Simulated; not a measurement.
# C3H5Al: one molecule under many settings

Aim: run C3H5Al under a spread of inputs, and see what each costs and gives.

The runs use an electronic-structure code, Gaussian basis; the settings change from run to run.

## 1. The relaxed structure

The structure was relaxed beforehand with PBE0-D4 in a triple-zeta def2 set.

SMILES `C#[C][AlH][CH3]`, 9 atoms, charge 0, spin multiplicity 1.

Atoms are counted from 1 here; the program's logs count them from 0.

Bond lengths: C1–C2 1.211 Å, C1–H5 1.067 Å, C2–Al3 1.913 Å, Al3–C4 1.944 Å, Al3–H6 1.583 Å, C4–H7 1.095 Å, C4–H8 1.095 Å, C4–H9 1.092 Å. Angles: C2–C1–H5 179.9°, C1–C2–Al3 179.8°, C2–Al3–C4 118.7°, C2–Al3–H6 117.5°, C4–Al3–H6 123.8°, Al3–C4–H7 110.4°, Al3–C4–H8 110.7°, Al3–C4–H9 113.1°, H7–C4–H8 106.2°, H7–C4–H9 107.9°, H8–C4–H9 108.2°.

## 2. CCSD/aug-cc-pVDZ

Options: 1 DIIS vectors.

Input file in.yaml:

```yaml
crystal:
  periodic: [false, false, false]
  atoms:
    - {symbol: C, position_ang: [1.587296, 0.633465, -2.160045]}
    - {symbol: C, position_ang: [1.029663, 0.616426, -1.084922]}
    - {symbol: Al, position_ang: [0.148190, 0.584591, 0.612052]}
    - {symbol: C, position_ang: [-1.118885, -0.842857, 0.978578]}
    - {symbol: H, position_ang: [2.079383, 0.650421, -3.106336]}
    - {symbol: H, position_ang: [0.497202, 1.737276, 1.639964]}
    - {symbol: H, position_ang: [-1.954611, -0.803145, 0.271686]}
    - {symbol: H, position_ang: [-0.649016, -1.822357, 0.842711]}
    - {symbol: H, position_ang: [-1.530821, -0.800122, 1.989112]}
basis:
  gaussian: {orbitals: aug-cc-pVDZ}
hamiltonian: {xc: {name: HF}}
correlation: {method: ccsd, diis_vectors: 1}
```

Started as:

```
> dft run in.yaml --threads 2 --pin off --events-out ev --progress --plain --max-ram 20480MiB --backend cpu
```

Output:

```text
Functional definition: HF
  name "HF"
  cite "Fock, Z. Phys. 61, 126 (1930) doi:10.1007/BF01340294"
  parent pbe
  exchange = exact_x
  correlation = 0
1410 factors; integrals over basis functions are off by at most 1.1e-3 eV
mean field evaluation 1: about -9748.3714 eV, gradient 3.8e1 eV
mean field evaluation 2: about -9748.3718 eV, gradient 3.8e1 eV
mean field evaluation 4: about -9752.3215 eV, gradient 3.3e0 eV
mean field evaluation 8: about -9752.3652 eV, gradient 1.9e-1 eV
mean field evaluation 16: about -9752.3579 eV, gradient 1.6e0 eV
mean field -9752.36553377 eV, -358.3928229754 hartree, gradient 1.0e-6 eV, S^2 0.000000; 0 other end points of the search recorded, 0 dependent functions left out
8 core orbitals not correlated: weight in the atoms' cores, before any rotation towards them, 1.000 or more for the frozen orbitals, at most 0.000 for the correlated occupied ones
reference -9752.36553377 eV, -358.3928229754 hartree; 10, 10 occupied and 123, 123 virtual orbitals, 1410 factors
second order -12.92272001 eV of doubles, -0.00000000 eV of singles
cycle   1  -13.49137761 eV  change   -5.7e-1 eV  update   9.0e-2
cycle   2  -13.91984117 eV  change   -4.3e-1 eV  update   2.9e-2
cycle   3  -13.96604194 eV  change   -4.6e-2 eV  update   1.2e-2
cycle   4  -14.00248720 eV  change   -3.6e-2 eV  update   4.7e-3
cycle   5  -14.00027040 eV  change    2.2e-3 eV  update   2.1e-3
cycle   6  -14.00427227 eV  change   -4.0e-3 eV  update   1.0e-3
cycle   7  -14.00446450 eV  change   -1.9e-4 eV  update   5.3e-4
cycle   8  -14.00525438 eV  change   -7.9e-4 eV  update   2.8e-4
cycle   9  -14.00541269 eV  change   -1.6e-4 eV  update   1.5e-4
cycle  10  -14.00558072 eV  change   -1.7e-4 eV  update   8.3e-5
cycle  11  -14.00564414 eV  change   -6.3e-5 eV  update   4.6e-5
cycle  12  -14.00569130 eV  change   -4.7e-5 eV  update   2.7e-5
cycle  13  -14.00571222 eV  change   -2.1e-5 eV  update   1.5e-5
cycle  14  -14.00572529 eV  change   -1.3e-5 eV  update   9.0e-6
cycle  15  -14.00573226 eV  change   -7.0e-6 eV  update   5.3e-6
Total energy: -9766.37126603 eV, -358.9075241424 hartree
```

Run time: 9 s. Hardware: 2 threads of AMD EPYC 7R13, shared host; peak memory 0.94 GiB.

T1 0.011.

## 3. PBE/aug-cc-pVTZ

Options: charge +1, multiplicity 2, a point charge of 0.50 e beside it.

in.yaml, as its differences from that of step 2:

```diff
@@ -13,4 +13,6 @@
 basis:
-  gaussian: {orbitals: aug-cc-pVDZ}
-hamiltonian: {xc: {name: HF}}
-correlation: {method: ccsd, diis_vectors: 1}
+  gaussian: {orbitals: aug-cc-pVTZ, point_charges: [{charge: 0.50, position_ang: [4.680, -0.406, -0.757]}]}
+total_charge: 1
+magnetization: {spin_polarized: true, initial_magnetization: 1}
+hamiltonian: {xc: {name: PBE}}
+output: {forces: true}
```

Started as:

```
> dft run in.yaml --threads 2 --pin off --events-out ev --progress --plain --max-ram 20480MiB --backend cuda --devices 0, --max-vram 18GiB
```

Output:

```text
Functional definition: PBE
  name "PBE"
  cite "Perdew, Burke & Ernzerhof, Phys. Rev. Lett. 77, 3865 (1996) doi:10.1103/PhysRevLett.77.3865"
  parent pbe
  parameter kappa = 0.804
  parameter beta = 0.06672455060314922
  exchange = pbe_x(kappa = kappa, mu = beta*pi^2/3)
  correlation = pbe_c(beta = beta)
1263 factors; their error is unknown
mean field evaluation 1: about -9739.1399 eV, gradient 7.7e1 eV
mean field evaluation 2: about -9593.7259 eV, gradient 1.4e2 eV
mean field evaluation 4: about -9759.2501 eV, gradient 3.8e1 eV
mean field evaluation 8: about -9770.0465 eV, gradient 2.4e0 eV
mean field evaluation 16: about -9770.0766 eV, gradient 2.2e-3 eV
mean field evaluation 32: about -9769.8098 eV, gradient 9.1e-1 eV
mean field -9770.07662116 eV, -359.0436934317 hartree, gradient 4.8e-5 eV, S^2 0.754606; 3 other end points of the search recorded, 0 dependent functions left out
the calculation of the forces begins
reference -9770.07667715 eV, -359.0436954896 hartree; 18, 17 occupied and 285, 286 virtual orbitals, 1263 factors
Total energy: -9770.07667715 eV, -359.0436954896 hartree
Atom 0 at     1.587296     0.633465    -2.160045 Å, force     0.923661     0.013979    -1.793855 eV/Å
Atom 1 at     1.029663     0.616426    -1.084922 Å, force    -1.050540    -0.095618     2.239358 eV/Å
Atom 2 at     0.148190     0.584591     0.612052 Å, force     0.238907     0.262887    -0.691307 eV/Å
Atom 3 at    -1.118885    -0.842857     0.978578 Å, force    -1.211874    -1.327745     0.491301 eV/Å
Atom 4 at     2.079383     0.650421    -3.106336 Å, force     0.123974     0.060051    -0.450093 eV/Å
Atom 5 at     0.497202     1.737276     1.639964 Å, force     0.035816     0.269719     0.403301 eV/Å
Atom 6 at    -1.954611    -0.803145     0.271686 Å, force    -0.017201     0.494011    -0.401396 eV/Å
Atom 7 at    -0.649016    -1.822357     0.842711 Å, force     0.591952    -0.016488    -0.108941 eV/Å
Atom 8 at    -1.530821    -0.800122     1.989112 Å, force     0.163615     0.382572     0.312211 eV/Å
Dipole moment:    -0.243506    -0.026175     0.126699 e Å
```

Run time: 3.4 s. Hardware: 1 × H100 (card shared with other runs) with 2 threads of AMD EPYC 7R13, shared host; peak host memory 0.87 GiB.

Largest force 2.475 eV/Å, ⟨S²⟩ 0.755.

## 4. PBE/cc-pVTZ-DK

This run has high accuracy.

in.yaml, as its differences from that of step 3:

```diff
@@ -13,6 +13,4 @@
 basis:
-  gaussian: {orbitals: aug-cc-pVTZ, point_charges: [{charge: 0.50, position_ang: [4.680, -0.406, -0.757]}]}
-total_charge: 1
-magnetization: {spin_polarized: true, initial_magnetization: 1}
+  gaussian: {orbitals: cc-pVTZ-DK}
 hamiltonian: {xc: {name: PBE}}
-output: {forces: true}
+accuracy: high
```

Started as:

```
> dft run in.yaml --threads 2 --pin off --events-out ev --progress --plain --max-ram 20480MiB --backend cpu
```

Output:

```text
Functional definition: PBE
  name "PBE"
  cite "Perdew, Burke & Ernzerhof, Phys. Rev. Lett. 77, 3865 (1996) doi:10.1103/PhysRevLett.77.3865"
  parent pbe
  parameter kappa = 0.804
  parameter beta = 0.06672455060314922
  exchange = pbe_x(kappa = kappa, mu = beta*pi^2/3)
  correlation = pbe_c(beta = beta)
3291 factors; integrals over basis functions are off by at most 1.2e-8 eV
mean field evaluation 1: about -9778.4315 eV, gradient 8.1e1 eV
mean field evaluation 2: about -9749.2922 eV, gradient 1.2e2 eV
mean field evaluation 4: about -9792.5242 eV, gradient 2.5e1 eV
mean field evaluation 8: about -9794.1245 eV, gradient 3.9e-1 eV
mean field evaluation 16: about -9794.1239 eV, gradient 3.8e-5 eV
mean field -9794.12390395 eV, -359.9274147744 hartree, gradient 2.7e-8 eV, S^2 0.000000; 0 other end points of the search recorded, 0 dependent functions left out
reference -9794.12390824 eV, -359.9274149322 hartree; 18, 18 occupied and 176, 176 virtual orbitals, 3291 factors
Total energy: -9794.12390824 eV, -359.9274149322 hartree
Relativity: scalar
```

Wall time 7.5 s (2 threads of AMD EPYC 7R13, shared host); peak memory 0.82 GiB.

## 5. BLYP/def2-SVPD

Options: coordinates scaled by 0.96, density fitting with cc-pVTZ-jkfit, the search for lower states set to off.

Input file in.yaml:

```yaml
crystal:
  periodic: [false, false, false]
  atoms:
    - {symbol: C, position_ang: [1.523804, 0.608127, -2.073643]}
    - {symbol: C, position_ang: [0.988477, 0.591769, -1.041525]}
    - {symbol: Al, position_ang: [0.142263, 0.561208, 0.587570]}
    - {symbol: C, position_ang: [-1.074130, -0.809143, 0.939435]}
    - {symbol: H, position_ang: [1.996207, 0.624404, -2.982082]}
    - {symbol: H, position_ang: [0.477314, 1.667785, 1.574366]}
    - {symbol: H, position_ang: [-1.876427, -0.771019, 0.260818]}
    - {symbol: H, position_ang: [-0.623055, -1.749463, 0.809002]}
    - {symbol: H, position_ang: [-1.469589, -0.768117, 1.909548]}
basis:
  gaussian: {orbitals: def2-SVPD, fitting: {mean_field: cc-pVTZ-jkfit}}
hamiltonian: {xc: {name: BLYP}}
scf: {lower_state_search: off}
output: {forces: true}
```

Same command.

Output:

```text
Functional definition: BLYP
  name "BLYP"
  cite "Becke, Phys. Rev. A 38, 3098 (1988) doi:10.1103/PhysRevA.38.3098"
  cite "Lee, Yang & Parr, Phys. Rev. B 37, 785 (1988) doi:10.1103/PhysRevB.37.785"
  parameter beta = 0.0042
  parameter a = 0.04918
  parameter b = 0.132
  parameter c = 0.2533
  parameter d = 0.349
  exchange = b88_x(beta = beta)
  correlation = lyp_c(a = a, b = b, c = c, d = d)
these checks for a lower state are left out or cut short: stability, starts, cluster_reference, orbital_swaps, neighbouring_geometries, increment
508 factors; integrals over basis functions are off by at most 1.9e-1 eV
mean field evaluation 1: about -9765.3914 eV, gradient 7.8e1 eV
mean field evaluation 2: about -9738.7928 eV, gradient 1.2e2 eV
mean field evaluation 4: about -9780.9067 eV, gradient 1.2e1 eV
mean field evaluation 8: about -9781.2927 eV, gradient 2.6e-1 eV
mean field evaluation 16: about -9781.2929 eV, gradient 2.6e-6 eV
mean field -9781.29287066 eV, -359.4558829984 hartree, gradient 2.8e-6 eV, S^2 0.000000; 0 other end points of the search recorded, 0 dependent functions left out
the calculation of the forces begins
reference -9781.29326168 eV, -359.4558973682 hartree; 18, 18 occupied and 106, 106 virtual orbitals, 508 factors
Total energy: -9781.29326168 eV, -359.4558973682 hartree
Atom 0 at     1.523804     0.608127    -2.073643 Å, force     2.660059     0.083713    -5.126400 eV/Å
Atom 1 at     0.988477     0.591769    -1.041525 Å, force    -2.840429    -0.061638     5.509319 eV/Å
Atom 2 at     0.142263     0.561208     0.587570 Å, force     0.065138     0.482003     0.599512 eV/Å
Atom 3 at    -1.074130    -0.809143     0.939435 Å, force     0.392551     0.532914     0.074940 eV/Å
Atom 4 at     1.996207     0.624404    -2.982082 Å, force     1.109016     0.036631    -2.134707 eV/Å
Atom 5 at     0.477314     1.667785     1.574366 Å, force     0.231618     0.802116     0.737539 eV/Å
Atom 6 at    -1.876427    -0.771019     0.260818 Å, force    -1.663621     0.045672    -1.401370 eV/Å
Atom 7 at    -0.623055    -1.749463     0.809002 Å, force     0.904873    -1.964102    -0.278961 eV/Å
Atom 8 at    -1.469589    -0.768117     1.909548 Å, force    -0.859205     0.042691     2.020129 eV/Å
Dipole moment:    -0.044461    -0.119903    -0.090719 e Å
Checks for a lower state left out: stability, starts, cluster_reference, orbital_swaps, neighbouring_geometries, increment
```

It took 0.86 s on 2 threads of AMD EPYC 7R13, shared host.

Largest force 6.199 eV/Å, dipole 0.75 D.

## 6. PBE0-DH/cc-pVTZ-DK

This run has charge -1, multiplicity 2, finite nuclei.

Input file in.yaml:

```yaml
crystal:
  periodic: [false, false, false]
  atoms:
    - {symbol: C, position_ang: [1.587296, 0.633465, -2.160045]}
    - {symbol: C, position_ang: [1.029663, 0.616426, -1.084922]}
    - {symbol: Al, position_ang: [0.148190, 0.584591, 0.612052]}
    - {symbol: C, position_ang: [-1.118885, -0.842857, 0.978578]}
    - {symbol: H, position_ang: [2.079383, 0.650421, -3.106336]}
    - {symbol: H, position_ang: [0.497202, 1.737276, 1.639964]}
    - {symbol: H, position_ang: [-1.954611, -0.803145, 0.271686]}
    - {symbol: H, position_ang: [-0.649016, -1.822357, 0.842711]}
    - {symbol: H, position_ang: [-1.530821, -0.800122, 1.989112]}
basis:
  gaussian: {orbitals: cc-pVTZ-DK, nuclear_model: gaussian}
total_charge: -1
magnetization: {spin_polarized: true, initial_magnetization: 1}
hamiltonian: {xc: {name: PBE0-DH}}
```

Launched as before.

Output:

```text
Functional definition: PBE0-DH
  name "PBE0-DH"
  cite "Brémond & Adamo, J. Chem. Phys. 135, 024106 (2011) doi:10.1063/1.3604569"
  cite "Perdew, Burke & Ernzerhof, Phys. Rev. Lett. 77, 3865 (1996) doi:10.1103/PhysRevLett.77.3865"
  parameter a = 1/2
  parameter c = 1/8
  exchange = (1 - a)*pbe_x + a*exact_x
  correlation = (1 - c)*pbe_c + c*(mp2_os + mp2_ss)
1112 factors; integrals over basis functions are off by at most 1.0e-3 eV
mean field evaluation 1: about -9788.3405 eV, gradient 2.6e1 eV
mean field evaluation 2: about -9788.4775 eV, gradient 2.6e1 eV
mean field evaluation 4: about -9791.9199 eV, gradient 1.6e0 eV
mean field evaluation 8: about -9791.9691 eV, gradient 3.2e-1 eV
mean field evaluation 16: about -9791.9722 eV, gradient 5.4e-3 eV
mean field -9791.97218418 eV, -359.8483405314 hartree, gradient 5.6e-6 eV, S^2 0.763809; 0 other end points of the search recorded, 0 dependent functions left out
8 core orbitals not correlated: weight in the atoms' cores, before any rotation towards them, 1.000 or more for the frozen orbitals, at most 0.000 for the correlated occupied ones
reference -9791.97220837 eV, -359.8483414206 hartree; 11, 10 occupied and 175, 176 virtual orbitals, 1112 factors
second order -19.52138199 eV of doubles, -0.00000000 eV of singles
Total energy: -9794.41238112 eV, -359.9380161151 hartree
Relativity: scalar
```

Wall time 6.5 s (2 threads of AMD EPYC 7R13, shared host); peak memory 0.48 GiB.

⟨S²⟩ 0.764.

(Continued in part 2 of 2.)
